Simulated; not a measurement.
Task: the orbital character of the bands of RbBa3, space group Fm-3m, with the program through its Python package. Give the script and its output. Settings: PBE, PAW, the default cutoff (420 eV here), 4×4×4 k-points, cold smearing of 0.1 eV.

Contents of `rbba3.extxyz`:
```text
4
Lattice="0.0 5.181155 5.181155 5.181155 0.0 5.181155 5.181155 5.181155 0.0" Properties=species:S:1:pos:R:3 pbc="T T T"
Rb    0.00000000    0.00000000    0.00000000
Ba    2.59057750    2.59057750    2.59057750
Ba    7.77173250    7.77173250    7.77173250
Ba    5.18115500    5.18115500    5.18115500
```

Script `run_fatbands.py`:
```python
"""Orbital character of the bands of RbBa3."""

from collections import Counter
from pathlib import Path
import json
import warnings

import dft as az
import pandas as pd

warnings.simplefilter("ignore", az.DeckWarning)

xtal = az.Crystal.from_extxyz("rbba3.extxyz")

points = {"K": (0.375, 0.375, 0.75), "G": (0.0, 0.0, 0.0), "L": (0.5, 0.5, 0.5), "W": (0.5, 0.25, 0.75), "X": (0.5, 0.0, 0.5)}
model = xtal.calculation()
model = model.occupations("Marzari-Vanderbilt")
model = model.kpoints(density=3.1)
model = model.functional(az.Functional.PBE)
model = model.band_structure(list(points.values()), intervals=1).fat_bands()
res = model.run(events_out="events.ndjson")
data = res.report
with open("events.ndjson") as stream:
    kinds = Counter(json.loads(line)["event"] for line in stream)
print("events:", {kind: kinds[kind] for kind in ("scf_iter", "scf_done", "notice", "finished")})
file = Path(res.write_results("results")) / "fatbands.tsv"
names = file.read_text().splitlines()[0].lstrip("# ").split("\t")
table = pd.read_csv(file, sep="\t", comment="#", names=names)
near = table[table.e_minus_ef.abs() < 4]
for ik, label in enumerate(points):
    print(label)
    for _, row in near[near.ik == ik].iterrows():
        main = row[names[4:]].astype(float).nlargest(2)
        print(f"   band {int(row.band):3d} {row.e_minus_ef:7.3f} eV  " + ", ".join(f"{k} {v:.2f}" for k, v in main.items()))
```

```console
$ python run_fatbands.py
events: {'scf_iter': 6, 'scf_done': 1, 'notice': 2, 'finished': 1}
K
   band  16  -0.927 eV  ba3_l0_6S 0.42, ba1_l0_6S 0.21
   band  17  -0.804 eV  ba1_l0_6S 0.45, ba2_l0_6S 0.45
   band  18  -0.633 eV  rb0_l0_5S 0.43, ba3_l0_6S 0.35
   band  19  -0.382 eV  rb0_l0_5S 0.33, ba1_l0_6S 0.14
   band  20   0.584 eV  ba1_l1_5P 0.00, ba2_l1_5P 0.00
   band  21   0.723 eV  rb0_l1_4P 0.00, ba1_l1_5P 0.00
   band  22   0.928 eV  rb0_l0_5S 0.03, ba1_l0_6S 0.02
   band  23   0.968 eV  ba1_l0_6S 0.00, ba2_l0_6S 0.00
G
   band  16  -2.551 eV  ba3_l0_6S 0.25, ba1_l0_6S 0.25
   band  17  -0.164 eV  rb0_l0_4S 0.00, rb0_l0_5S 0.00
   band  18  -0.164 eV  rb0_l0_4S 0.00, rb0_l0_5S 0.00
   band  19   0.461 eV  ba3_l1_5P 0.00, rb0_l1_4P 0.00
   band  20   0.461 eV  ba3_l1_5P 0.00, rb0_l1_4P 0.00
   band  21   0.461 eV  ba3_l1_5P 0.00, rb0_l1_4P 0.00
   band  22   0.712 eV  ba1_l1_5P 0.00, ba2_l1_5P 0.00
   band  23   0.712 eV  ba1_l1_5P 0.00, ba2_l1_5P 0.00
L
   band  16  -1.347 eV  ba3_l0_6S 0.48, ba1_l0_6S 0.23
   band  17  -1.079 eV  rb0_l0_5S 0.45, ba1_l0_6S 0.24
   band  18   0.268 eV  rb0_l1_4P 0.00, ba1_l1_5P 0.00
   band  19   0.268 eV  rb0_l1_4P 0.00, ba1_l1_5P 0.00
   band  20   0.393 eV  ba3_l0_6S 0.26, ba1_l0_6S 0.14
   band  21   0.593 eV  ba3_l1_5P 0.00, ba1_l1_5P 0.00
   band  22   0.593 eV  ba3_l1_5P 0.00, ba1_l1_5P 0.00
   band  23   0.745 eV  rb0_l1_4P 0.00, ba1_l1_5P 0.00
W
   band  16  -0.742 eV  ba1_l0_6S 0.43, ba2_l0_6S 0.43
   band  17  -0.742 eV  ba1_l0_6S 0.43, ba2_l0_6S 0.43
   band  18  -0.732 eV  ba3_l0_6S 0.89, ba1_l1_5P 0.01
   band  19  -0.526 eV  rb0_l0_5S 0.81, ba1_l1_5P 0.01
   band  20   0.679 eV  ba1_l0_6S 0.02, ba2_l0_6S 0.02
   band  21   0.679 eV  ba1_l0_6S 0.02, ba2_l0_6S 0.02
   band  22   0.768 eV  ba3_l0_6S 0.02, rb0_l1_4P 0.00
   band  23   0.937 eV  ba1_l1_5P 0.00, ba2_l1_5P 0.00
X
   band  16  -0.957 eV  ba1_l0_6S 0.46, ba2_l0_6S 0.46
   band  17  -0.788 eV  ba3_l0_6S 0.79, rb0_l0_5S 0.14
   band  18  -0.623 eV  ba1_l0_6S 0.39, ba2_l0_6S 0.39
   band  19  -0.578 eV  rb0_l0_5S 0.68, ba3_l0_6S 0.09
   band  20   0.711 eV  rb0_l0_4S 0.00, rb0_l0_5S 0.00
   band  21   0.826 eV  ba1_l1_5P 0.00, ba2_l1_5P 0.00
   band  22   0.826 eV  ba1_l1_5P 0.00, ba2_l1_5P 0.00
   band  23   1.041 eV  ba3_l1_5P 0.00, rb0_l1_4P 0.00
```

Reading the output:
- The computed bands are complete only to about 0.7 eV above the Fermi level.
- The mesh is modest for a metal, so energies can be off by several to tens of meV an atom and pressures by half a GPa or more; differences at equal mesh fare better.
- The structure comes from a database of computed cells and needn't be a stable or known phase.
- Levels are Kohn-Sham eigenvalues on this mesh, without spin-orbit coupling.
- Energies are less the Fermi level and bands count from 0. Only the largest channels are printed, equivalent atoms hold more, and in degenerate sets the split between sites is arbitrary; shells that the potentials lack have no channel.
- Run time: 4.4 s on 1 thread of Intel(R) Xeon(R) Platinum 8488C (Sapphire Rapids), with other jobs on the host, peak memory 0.55 GiB.

(Lines on the test bed's own set-up are left out of the output.)
